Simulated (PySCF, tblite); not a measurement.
**C7H4ClFO: geometry, infrared bands and NMR shifts**

Aim: predict the infrared bands and NMR shifts of C7H4ClFO (`O=C(Cl)c1ccccc1F`).

Programs: tblite 0.8.0 and PySCF 2.14.0, with density-fitted response routines of our own. Each step states its level of theory. These are calculated values for one molecule in the gas phase, unless marked as measured. Atoms count from 0, in the outputs and in this text.

## (1) The starting structure

14 atoms, charge 0, multiplicity 1; geometry from: force field or distance geometry start.

Bonds of the start (Å): O0–C1 1.29, C1–Cl2 1.76, C1–C3 1.47, C3–C4 1.40, C4–C5 1.38, C5–C6 1.38, C6–C7 1.38, C7–C8 1.39, C8–F9 1.35, C8–C3 1.37, C4–H10 1.08, C5–H11 1.09, C6–H12 1.10, C7–H13 1.08.

## (2) Optimising the geometry with GFN2-xTB

What the job is given:

```
{"job": {"kind": "relax", "xc": "GFN2-xTB", "basis": "xTB"}, "charge": 0, "multiplicity": 1}
O      2.968900    -1.010200     0.113700
C      2.245100    -0.069400    -0.391800
Cl     3.032600     1.166600    -1.369400
C      0.793600    -0.016500    -0.146100
C      0.239600    -1.021100     0.650200
C     -1.113900    -1.048200     0.917200
C     -1.878000    -0.029600     0.375600
C     -1.328700     0.969000    -0.396000
C      0.034300     0.995600    -0.683300
F      0.579300     1.964300    -1.441000
H      0.852000    -1.815200     1.061600
H     -1.546100    -1.830500     1.532900
H     -2.961600    -0.018700     0.586900
H     -1.917800     1.763300    -0.832600
```

The run is started by

```
$ OMP_NUM_THREADS=1 python probes_run.py task.json out
```

The driver reads the jobs from task.json and runs them one after another.

**Question.** This job is followed by: GFN2-xTB harmonic vibrations, gas phase; GIAO PBE0/pcSseg-1 NMR shielding, non-relativistic, gas phase. What will the session give for the following? strongest single infrared mode (GFN2-xTB); zero-point energy (GFN2-xTB); 13C shifts against TMS (PBE0/pcSseg-1); 1H shifts against TMS (PBE0/pcSseg-1); 17O shifts against H2O (PBE0/pcSseg-1); 35Cl shifts against HCl (PBE0/pcSseg-1); 19F shifts against CFCl3 (PBE0/pcSseg-1).

As calculated:

| quantity | value |
| --- | --- |
| strongest single infrared mode (GFN2-xTB) | 1765 cm⁻¹, 361 km/mol |
| zero-point energy (GFN2-xTB) | 56.1 kcal/mol |
| 13C shifts against TMS (PBE0/pcSseg-1) | 173.9, 173.4, 143.8, 140.8, 129.4, 124.5, 124.2 ppm |
| 1H shifts against TMS (PBE0/pcSseg-1) | 8.53, 7.92, 7.54, 7.50 ppm |
| 17O shifts against H2O (PBE0/pcSseg-1) | 573.3 ppm |
| 35Cl shifts against HCl (PBE0/pcSseg-1) | 476 ppm |
| 19F shifts against CFCl3 (PBE0/pcSseg-1) | -105.5 ppm |
| measured, and computed on the same scale | F9 δ -108.7, -105.5 ppm |

**Reading.** Over 20 steps the energy fell by 0.494 eV; of the close pairs, O0–C1 changed most, 1.290 to 1.193 Å. The lowest mode is imaginary (29i cm⁻¹), so the xTB geometry is not a minimum. The strongest single mode, at 1765 cm⁻¹, moves mainly C1 and O0. Unscaled tight-binding wavenumbers are off by several per cent, some by more. Its intensities can rank the bands wrongly. At PBE0/pcSseg-1: The widest tensor belongs to O0: span 908 ppm, with a paramagnetic part of -635 ppm. The one measured 19F shift is missed by +3.2 ppm (computed less measured, unscaled). Vibration, temperature and solvent are missing from the calculation, and it holds one conformer, so part of the miss against the measured shifts is not the functional's. NICS(1)zz of -26 ppm above the planar ring from C3 marks a diatropic (aromatic) ring current.

**Sources of the measured values.**

From G. Saielli, R. Bini, A. Bagno, Computational 19F NMR. 2. Organic compounds, RSC Adv. 2014, ESI (exp. from Berger-Braun-Kalinowski 1994 and Everett 1995): 19F shift of F9 against CFCl3 (phase not stated) -108.7 ppm.

Cost: one of the runs behind this, the PBE0/pcSseg-1 NMR shielding run (14 atoms in its input), took 36 s (wall time) on one thread (processor not recorded).
